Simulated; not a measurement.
# PbTe (Fm-3m): the volume at zero pressure, part 2 of 2

Aim: the volume at which the pressure of PbTe (Fm-3m) vanishes.

DFT r²SCAN, scalar-relativistic, plane waves, PAW. The runs add the D3(BJ) dispersion term to the functional named.

**5. A new volume, run 4**

File input.yaml:

```yaml
crystal:
  lattice:
    - [0.0, 3.2396102662, 3.2396102662]
    - [3.2396102662, 0.0, 3.2396102662]
    - [3.2396102662, 3.2396102662, 0.0]
  atoms:
    - { symbol: Te, position: [0.5, 0.5, 0.5] }
    - { symbol: Pb, position: [0.0, 0.0, 0.0] }
basis:
  ecutwfc: 500
  ecutrho_ratio: 4
kpoints:
  mp_grid: { grid: [10, 10, 10] }
hamiltonian:
  xc: r2scan
  dispersion: d3bj
scf:
  occupations: { method: gaussian, width: 0.05 }
output:
  forces: true
  stress: true
  eigenvalues: true
```

The run is started by

```console
dft run input.yaml --threads 1 --pin off --max-ram 2560MiB --backend cpu --events-out ev --progress --plain --runs-dir out
```

Log:

```text
Warning: the engine holds no damping parameters fitted to this dispersion correction and functional, so the run takes those fitted to r2scan beside the three-body term, which d3bj leaves out (hamiltonian.dispersion, under Limitations)
Warning: RAYON_NUM_THREADS=1 ignored (pool sized by the plan → 1); use --threads N
Engine: dft, x86_64-unknown-linux-gnu
Pseudopotentials: kind: paw
Pseudopotential: Te, paw, valence charge 16, recommended cutoff 500 eV (meta_gga), Te.paw
Pseudopotential: Pb, paw, valence charge 14, recommended cutoff 500 eV (meta_gga), Pb.paw
Functional definition: r2SCAN
  parameter k0 = 0.174
  parameter k1 = 0.065
  parameter a1 = 4.9479
  exchange = r2scan_x(k0 = k0, k1 = k1, a1 = a1)
  correlation = r2scan_c
Crystal: 2 atoms, lattice volume = 68.000 Å³
Basis set: ecut = 500 eV, 1759 PW (Γ), exchange–correlation on 144×144×144 points (64 copies of the dense FFT grid, shifted against one another)
Bands: 19, of which v1, the nominal top of the filled ones, is band 15 counted from 1 (14 counted from 0)
Symmetry: 48 space group operations
Space group: Fm-3m (ITA 225), of the structure as read, at distance tolerance 4.1e-5 Å
k-points: 47 of 1000
Non-local potential: Te, projectors of the file, l = 0: 2, l = 1: 2, l = 2: 2, l = 3: 2
Non-local potential: Pb, projectors of the file, l = 0: 2, l = 1: 2, l = 2: 2, l = 3: 2
PAW form: soft (Blöchl's): semilocal exchange-correlation on the pseudo side does not see the compensation charge
PAW frozen core: Te, regenerated for the run's functional (the file was generated under x = pbe(κ = 0.804, μ = 0.2195149727645171), c = pbe(β = 0.06672455060314922))
PAW frozen core: Pb, regenerated for the run's functional (the file was generated under x = pbe(κ = 0.804, μ = 0.2195149727645171), c = pbe(β = 0.06672455060314922))
PAW one-centre angular grid: Te, 590 points (default); XC on 160 Gauss nodes
PAW one-centre angular grid: Pb, 590 points (default); XC on 160 Gauss nodes
Initial density: superposition of atomic densities (neutral atoms: chi_scale 0, normalization atom), corrected by the library's trained network
Initial wavefunctions: pseudopotential atomic-orbital guess
Functional: x = r2scan, c = r2scan; τ floored in thin density (d = 2e-4 eV/Å³)
SCF iter   1: F=—  HF=-18917.053402 eV  |F-HF|=—  |Δ(HF+E_count)|=         —  Δρ=4.88e-3  dr2=1.16e-2  dr2_τ=9.61e-4  ethr=1.77e-3  ⟨swp⟩=6.6  Hψ=4811  notcnv=0
preconditioner: auto → none  [insulator: Δε(μ)=1.020 eV  Ē_g=15.485 eV  σ=0.050 eV  W_gap=1.00  n_scr=14 (ndim 8)  ℏωp=20.1 eV  f_vac=0.015  D(μ)=0.00/eV (n_scr^D=0)  ε∞_Penn≈2.7]
SCF iter   2: F=—  HF=-18917.055813 eV  |F-HF|=—  |Δ(HF+E_count)|=   2.41e-3  Δρ=1.39e-3  dr2=1.21e-3  dr2_τ=8.79e-5  ethr=3.85e-5  ⟨swp⟩=2.0  Hψ=1927  notcnv=0
SCF iter   3: F=—  HF=-18917.056028 eV  |F-HF|=—  |Δ(HF+E_count)|=   2.15e-4  Δρ=4.90e-4  dr2=8.72e-5  dr2_τ=8.35e-6  ethr=4.05e-6  ⟨swp⟩=3.0  Hψ=1599  notcnv=0
SCF iter   4: F=—  HF=-18917.056074 eV  |F-HF|=—  |Δ(HF+E_count)|=   4.57e-5  Δρ=1.70e-4  dr2=1.36e-5  dr2_τ=2.43e-7  ethr=2.91e-7  ⟨swp⟩=2.1  Hψ=1576  notcnv=0
SCF iter   5: F=—  HF=-18917.056079 eV  |F-HF|=—  |Δ(HF+E_count)|=   5.23e-6  Δρ=4.53e-5  dr2=1.23e-6  dr2_τ=2.25e-8  ethr=4.54e-8  ⟨swp⟩=2.6  Hψ=1435  notcnv=0
SCF iter   6: F=-18917.056079 eV  HF=-18917.056079 eV  |F-HF|=5.04e-9  |Δ(HF+E_count)|=   2.35e-7  Δρ=7.60e-6  dr2=2.38e-8  dr2_τ=6.63e-10  ethr=3.33e-10  ⟨swp⟩=4.9  Hψ=4806  notcnv=0
SCF 1 converged in 6 iterations: F = -18917.056079 eV  dr2 = 2.38e-8
SCF converged after 6 iterations
Free energy (F): -18917.056079 eV
Harris-Foulkes:  -18917.056079 eV  (|F-HF|=5.04e-9)
Internal energy: -18917.056079 eV  (E = F + TS)
E sigma→0 (E₀):  -18917.056079 eV
Fermi energy:    8.980703 eV
--- Per-component energies (eV) ---
  E_band       = -340.377424
  E_kinetic    = 467.418378
  E_local      = -2399.697007  (includes V_loc(G=0)·N_el)
  E_nonlocal   = 40.573597
  E_hartree    = 1261.653701
  E_xc         = -323.975033
  E_vxc        = -257.174647  (∫ρ·V_xc dr)
  E_paw        = -15118.568201  (= ΣΔE_a)
  E_vpaw       = -732.106888  (= ΣTr[D̂ρ^β])
  E_aug_tail   = -0.000022  (compensation charges beyond the density's cutoff)
  E_vtau       = 17.299283  (kinetic-family band-sum trace: ∫τ·v_τ [+ j·A + Jᵃ·Aᵃ] dr)
  E_ewald      = -2845.336649
  E_disp       = -0.375201  (pairwise vdW)
  E_core_change = 1.250358  (= ΣΔE_core)
  E_smearing   = -0.000000  (= −TS)
  E_closure    = -0.000000  (closes the sum)
  Σ components = -18917.056079   (vs F -18917.056079, Δ=0.00e0)
--- Forces (eV/Å), atoms counted from 1 ---
  atom   1  Te     0.00000000    -0.00000000    -0.00000000
  atom   2  Pb    -0.00000000     0.00000000    -0.00000000
  max |Σ_I F_I| component: 3.25e-29 eV/Å
--- Stress (GPa, compression-positive) ---
        0.247041       0.000000      -0.000000
       -0.000000       0.247041      -0.000000
        0.000000       0.000000       0.247041
  P = ⅓ Tr σ = 0.2470 GPa (2.470 kbar)
--- Band table (eV; the first three rows and the last of 47) ---
  k-point 0: bands = ["-28.5136", "-28.5136", "-28.5061", "-28.5061", "-28.5061", "-8.9484", "-8.9484", "-8.9419", "-8.9419", "-8.9419", "-3.9922", "2.8161", "6.9876", "6.9876", "6.9876", "12.7958", "12.7958", "12.7958", "14.6734"]
  k-point 1: bands = ["-28.5136", "-28.5136", "-28.5060", "-28.5060", "-28.5060", "-8.9498", "-8.9498", "-8.9417", "-8.9406", "-8.9406", "-3.9029", "2.4966", "7.0152", "7.0152", "7.1821", "12.2663", "12.3700", "12.3700", "14.5279"]
  k-point 2: bands = ["-28.5136", "-28.5136", "-28.5060", "-28.5059", "-28.5059", "-8.9540", "-8.9540", "-8.9411", "-8.9365", "-8.9365", "-3.6415", "1.7314", "7.0992", "7.0992", "7.5878", "11.3135", "11.5311", "11.5311", "14.5996"]
  k-point 46: bands = ["-28.5138", "-28.5133", "-28.5059", "-28.5055", "-28.5051", "-8.9984", "-8.9500", "-8.9400", "-8.9295", "-8.9171", "-2.0983", "0.3167", "4.3088", "4.8153", "7.6224", "10.8457", "13.4838", "14.5300", "15.1339"]
```

Run time: 4.8 s. Hardware: 1 thread of Intel Xeon 6975P-C (Granite Rapids), shared host; peak memory 0.61 GiB.

Read off: volume 34.000 Å³/atom, pressure 0.25 GPa, gap on the mesh 1.03 eV.

**6. A new volume, run 5**

input.yaml: that of step 5 with these lines changed.

```diff
@@ -2,5 +2,5 @@
   lattice:
-    - [0.0, 3.2396102662, 3.2396102662]
-    - [3.2396102662, 0.0, 3.2396102662]
-    - [3.2396102662, 3.2396102662, 0.0]
+    - [0.0, 3.2456289149, 3.2456289149]
+    - [3.2456289149, 0.0, 3.2456289149]
+    - [3.2456289149, 3.2456289149, 0.0]
   atoms:
```

The run is started by

```console
dft run input.yaml --threads 1 --pin off --max-ram 2560MiB --backend cpu --events-out ev --progress --plain --runs-dir out
```

Log:

```text
Warning: the engine holds no damping parameters fitted to this dispersion correction and functional, so the run takes those fitted to r2scan beside the three-body term, which d3bj leaves out (hamiltonian.dispersion, under Limitations)
Warning: RAYON_NUM_THREADS=1 ignored (pool sized by the plan → 1); use --threads N
[... 10 set-up lines as earlier in the session ...]
Crystal: 2 atoms, lattice volume = 68.380 Å³
Basis set: ecut = 500 eV, 1807 PW (Γ), exchange–correlation on 144×144×144 points (64 copies of the dense FFT grid, shifted against one another)
Bands: 19, of which v1, the nominal top of the filled ones, is band 15 counted from 1 (14 counted from 0)
[... 2 set-up lines as earlier in the session ...]
k-points: 47 of 1000
[... 10 set-up lines as earlier in the session ...]
SCF iter   1: F=—  HF=-18917.054135 eV  |F-HF|=—  |Δ(HF+E_count)|=         —  Δρ=4.87e-3  dr2=1.16e-2  dr2_τ=9.76e-4  ethr=1.77e-3  ⟨swp⟩=6.5  Hψ=4778  notcnv=0
preconditioner: auto → none  [insulator: Δε(μ)=1.033 eV  Ē_g=15.467 eV  σ=0.050 eV  W_gap=1.00  n_scr=14 (ndim 8)  ℏωp=20.1 eV  f_vac=0.015  D(μ)=0.00/eV (n_scr^D=0)  ε∞_Penn≈2.7]
SCF iter   2: F=—  HF=-18917.056102 eV  |F-HF|=—  |Δ(HF+E_count)|=   1.97e-3  Δρ=1.38e-3  dr2=1.18e-3  dr2_τ=8.94e-5  ethr=3.88e-5  ⟨swp⟩=2.0  Hψ=1927  notcnv=0
SCF iter   3: F=—  HF=-18917.056321 eV  |F-HF|=—  |Δ(HF+E_count)|=   2.18e-4  Δρ=4.86e-4  dr2=8.41e-5  dr2_τ=7.92e-6  ethr=3.93e-6  ⟨swp⟩=3.0  Hψ=1598  notcnv=0
SCF iter   4: F=—  HF=-18917.056366 eV  |F-HF|=—  |Δ(HF+E_count)|=   4.50e-5  Δρ=1.62e-4  dr2=1.25e-5  dr2_τ=2.18e-7  ethr=2.80e-7  ⟨swp⟩=2.1  Hψ=1526  notcnv=0
SCF iter   5: F=—  HF=-18917.056370 eV  |F-HF|=—  |Δ(HF+E_count)|=   4.82e-6  Δρ=4.30e-5  dr2=1.38e-6  dr2_τ=2.22e-8  ethr=4.16e-8  ⟨swp⟩=3.0  Hψ=1693  notcnv=0
SCF iter   6: F=-18917.056370 eV  HF=-18917.056370 eV  |F-HF|=5.23e-9  |Δ(HF+E_count)|=   4.55e-8  Δρ=7.69e-6  dr2=2.41e-8  dr2_τ=7.30e-10  ethr=3.33e-10  ⟨swp⟩=4.8  Hψ=4935  notcnv=0
SCF 1 converged in 6 iterations: F = -18917.056370 eV  dr2 = 2.41e-8
SCF converged after 6 iterations
Free energy (F): -18917.056370 eV
Harris-Foulkes:  -18917.056370 eV  (|F-HF|=5.23e-9)
Internal energy: -18917.056370 eV  (E = F + TS)
E sigma→0 (E₀):  -18917.056370 eV
Fermi energy:    8.895446 eV
--- Per-component energies (eV) ---
  E_band       = -342.491263
  E_kinetic    = 467.256077
  E_local      = -2408.021034  (includes V_loc(G=0)·N_el)
  E_nonlocal   = 40.563901
  E_hartree    = 1264.783350
  E_xc         = -323.902516
  E_vxc        = -257.075608  (∫ρ·V_xc dr)
  E_paw        = -15118.553079  (= ΣΔE_a)
  E_vpaw       = -732.082938  (= ΣTr[D̂ρ^β])
  E_aug_tail   = -0.000022  (compensation charges beyond the density's cutoff)
  E_vtau       = 17.299121  (kinetic-family band-sum trace: ∫τ·v_τ [+ j·A + Jᵃ·Aᵃ] dr)
  E_ewald      = -2840.060297
  E_disp       = -0.373108  (pairwise vdW)
  E_core_change = 1.250358  (= ΣΔE_core)
  E_smearing   = -0.000000  (= −TS)
  E_closure    = -0.000000  (closes the sum)
  Σ components = -18917.056370   (vs F -18917.056370, Δ=0.00e0)
--- Forces (eV/Å), atoms counted from 1 ---
  atom   1  Te     0.00000000     0.00000000    -0.00000000
  atom   2  Pb    -0.00000000     0.00000000    -0.00000000
  max |Σ_I F_I| component: 2.50e-29 eV/Å
--- Stress (GPa, compression-positive) ---
        0.000688       0.000000      -0.000000
        0.000000       0.000688       0.000000
       -0.000000       0.000000       0.000688
  P = ⅓ Tr σ = 0.0007 GPa (0.007 kbar)
--- Band table (eV; the first three rows and the last of 47) ---
  k-point 0: bands = ["-28.5806", "-28.5806", "-28.5732", "-28.5732", "-28.5732", "-9.0286", "-9.0286", "-9.0226", "-9.0226", "-9.0226", "-4.0332", "2.7115", "6.9213", "6.9213", "6.9213", "12.7002", "12.7002", "12.7002", "14.5974"]
  k-point 1: bands = ["-28.5806", "-28.5806", "-28.5731", "-28.5731", "-28.5731", "-9.0300", "-9.0300", "-9.0224", "-9.0213", "-9.0213", "-3.9446", "2.3984", "6.9486", "6.9486", "7.1106", "12.1739", "12.2785", "12.2785", "14.4525"]
  k-point 2: bands = ["-28.5805", "-28.5805", "-28.5731", "-28.5730", "-28.5730", "-9.0341", "-9.0341", "-9.0218", "-9.0173", "-9.0173", "-3.6853", "1.6457", "7.0319", "7.0319", "7.5078", "11.2255", "11.4458", "11.4458", "14.5225"]
  k-point 46: bands = ["-28.5808", "-28.5802", "-28.5730", "-28.5726", "-28.5722", "-9.0772", "-9.0301", "-9.0207", "-9.0105", "-8.9984", "-2.1617", "0.2475", "4.2620", "4.7651", "7.5464", "10.7585", "13.4032", "14.4282", "15.0266"]
```

Wall time 4.9 s (1 thread of Intel Xeon 6975P-C (Granite Rapids), shared host); peak memory 0.61 GiB.

Read off: volume 34.190 Å³/atom, pressure 0.00 GPa, gap on the mesh 1.05 eV.

**7. The runs together**

```tsv
run	functional	volume (Å³/atom)	pressure (GPa)	energy from the first of its functional (meV/atom)	k mesh
1	PBE	33.730	0.16	0.0	6×6×6
2	PBE	33.864	-0.01	-0.1	6×6×6
3	r2SCAN	33.864	0.43	0.0	10×10×10
4	r2SCAN	34.000	0.25	-0.3	10×10×10
5	r2SCAN	34.190	0.00	-0.4	10×10×10
```

The functional changes along the chain: a cheaper one finds the volume first.

**8. Summary of results**

This closing draws on all 2 parts. Changes of volume or cell count from the first structure of part 1.

| quantity | value |
| --- | --- |
| volume | 34.190 Å³/atom |
| pressure | 0.00 GPa |
| conventional cell | a = 6.491 Å, b = 6.491 Å, c = 6.491 Å, α = 90.00°, β = 90.00°, γ = 90.00° |
| gap on the mesh | 1.05 eV |

What this shows: The volume went from 33.73 to 34.19 Å³/atom (+1.4 %), where 0.00 GPa is left. Measured lattice constant a of PbTe: 6.4546 Å (250 K; “Correlated local dipoles in PbTe”, 2017, arxiv:1709.02863). This calculation gives 6.491 Å (+0.6 %). 4 values of this kind are on record (6.442 to 6.4626 Å); this one was drawn at random among those near their median, those with a stated uncertainty first. The calculation has no thermal expansion or zero-point motion. Spin–orbit coupling is left out, though the cell holds Pb; in elements this heavy it can shift levels and gaps by tenths of an eV.

The gaps are Kohn-Sham values of a semilocal functional, not quasiparticle or optical gaps. Such gaps usually fall short of the measured ones; spin-orbit coupling, left out here, narrows gaps with Pb, Te, so the two errors partly cancel.
